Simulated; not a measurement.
Molecular dynamics of V$_{2}$O$_{3}$F

Input:

```yaml
accuracy: low
crystal:
  lattice:
    - [4.332224, -3.334615, 0.0]
    - [4.332224, 3.334615, 0.0]
    - [-2.505935, 0.0, 6.473733]
  atoms:
    - { symbol: V, position: [0.6398597, 0.65410918, 0.11031192], spin: 1.5 }
    - { symbol: V, position: [0.34540915, 0.32325606, 0.31020101], spin: 1.5 }
    - { symbol: V, position: [0.69749467, 0.66514651, 0.65018915], spin: 1.5 }
    - { symbol: V, position: [0.29228767, 0.3729215, 0.79130049], spin: 1.5 }
    - { symbol: V, position: [0.964012, 0.01030754, 0.43829742], spin: 1.5 }
    - { symbol: V, position: [0.979657, 0.04976659, -0.04710067], spin: 1.5 }
    - { symbol: O, position: [0.22247244, 0.30535721, 0.02239897] }
    - { symbol: O, position: [0.51925017, 0.57838021, 0.32945862] }
    - { symbol: O, position: [0.91355412, 0.89033148, 0.65174812] }
    - { symbol: O, position: [0.08068535, 0.10455357, 0.2566167] }
    - { symbol: O, position: [0.7873637, 0.71675381, 0.92307462] }
    - { symbol: O, position: [0.45937232, 0.42783514, 0.58978309] }
    - { symbol: O, position: [0.60464516, 0.03786611, 0.27387531] }
    - { symbol: O, position: [0.97882856, 0.36276881, 0.60131222] }
    - { symbol: O, position: [0.69559998, 0.31186119, -0.02943903] }
    - { symbol: F, position: [0.00840595, 0.61442462, 0.29103138] }
    - { symbol: F, position: [0.3885391, 0.97354578, 0.66488637] }
    - { symbol: F, position: [0.31100333, 0.7652384, -0.01924064] }
magnetization:
  spin_polarized: true
basis:
  ecutwfc: 420.0
kpoints:
  mp_grid: { grid: [2, 2, 2] }
hamiltonian:
  xc: pbe
scf:
  occupations: { method: fermi_dirac, width: 0.05 }
  lower_state_search: "off"
md:
  timestep: 1.5
  n_steps: 200
  ensemble: nvt_langevin
  temperature: 1920.0
  initial_velocities: maxwell_boltzmann
  seed: 490754
  friction: 0.005
```

Launched with:

```bash
$ dft run input.yaml --threads 2 --pin off --max-ram 5120MiB --backend cpu --events-out ev --progress --plain --runs-dir out
```

It goes on from the last frame of an earlier run, with new velocities.

Output, in part (step lines):

```
md step     0: t =     0.00 fs  T =  1813.3 K  F+E_penalty+E_count = -25018.04090038 eV  E_kin = 4.219046 eV  (27 SCF iters)
md step     1: t =     1.50 fs  T =  1854.0 K  F+E_penalty+E_count = -25017.95269543 eV  E_kin = 4.313630 eV  (19 SCF iters)
md step     2: t =     3.00 fs  T =  1633.8 K  F+E_penalty+E_count = -25017.80150663 eV  E_kin = 3.801370 eV  (17 SCF iters)
md step     3: t =     4.50 fs  T =  1571.0 K  F+E_penalty+E_count = -25017.59886103 eV  E_kin = 3.655287 eV  (20 SCF iters)
md step     4: t =     6.00 fs  T =  1506.5 K  F+E_penalty+E_count = -25017.36851642 eV  E_kin = 3.505054 eV  (20 SCF iters)
md step     5: t =     7.50 fs  T =  1473.1 K  F+E_penalty+E_count = -25017.13479315 eV  E_kin = 3.427407 eV  (20 SCF iters)
md step     6: t =     9.00 fs  T =  1432.9 K  F+E_penalty+E_count = -25016.92536304 eV  E_kin = 3.333792 eV  (21 SCF iters)
md step     7: t =    10.50 fs  T =  1395.8 K  F+E_penalty+E_count = -25016.75078645 eV  E_kin = 3.247564 eV  (18 SCF iters)
[... lines left out ...]
md step   200: t =   300.00 fs  T =  2073.3 K  F+E_penalty+E_count = -25013.32375204 eV  E_kin = 4.823938 eV  (17 SCF iters)
```

The steps, from the saved trajectory:

```tsv
time (fs)	T (K)	potential energy less start (eV)
0	1813	0.000
9	1433	1.116
18	1209	1.494
27	1363	1.047
36	1540	0.590
45	1310	0.875
54	1087	1.252
63	1453	0.861
72	1564	0.994
81	1288	1.884
90	1513	1.296
99	1755	0.740
108	1753	1.058
117	1551	2.027
126	2071	1.086
135	2179	1.241
144	1970	1.843
153	1933	2.081
162	2032	2.015
171	2143	2.414
180	1833	3.446
189	1608	3.958
198	1746	3.572
207	1784	3.344
216	2230	2.829
225	2536	3.005
234	2980	2.139
243	2736	2.515
252	2562	3.317
261	2325	4.184
270	2353	5.061
279	2595	4.175
288	3166	3.027
297	2424	4.070
```

All steps were run. The mean temperature of the second half is 19 % above the set value. A run of 0.3 ps of so small a system gives no equilibrium averages. No Hubbard correction was used and the magnetic state wasn't searched. Limits of this set-up: coarse k mesh, low accuracy level.

Mean squared displacements from the first frame to the last, about the centre of mass: V 0.16 Å², O 0.30 Å², F 0.69 Å².

Last frame:

```xyz
18
Lattice="4.3322 -3.3346 0.0000 4.3322 3.3346 0.0000 -2.5059 0.0000 6.4737" Properties=species:S:1:pos:R:3
V 5.196 -0.033 0.621
V 1.772 -0.160 1.868
V 3.810 0.082 3.687
V 0.379 0.178 5.113
V 2.966 -2.638 3.178
V 3.928 -2.997 -0.570
O 1.215 0.051 0.092
O 3.789 -0.133 1.746
O 5.582 0.310 4.194
O -0.078 0.699 1.943
O 3.875 0.601 5.693
O 1.900 0.122 3.780
O 1.624 -2.018 2.015
O 3.856 -1.506 4.372
O 4.191 -1.002 -0.478
F 2.195 1.723 1.613
F 3.296 2.039 3.861
F 3.321 1.896 -0.521
```

The run took 27 min on 2 threads of Intel(R) Xeon(R) Platinum 8488C (Sapphire Rapids), with other jobs on the host, peak memory 0.83 GiB.
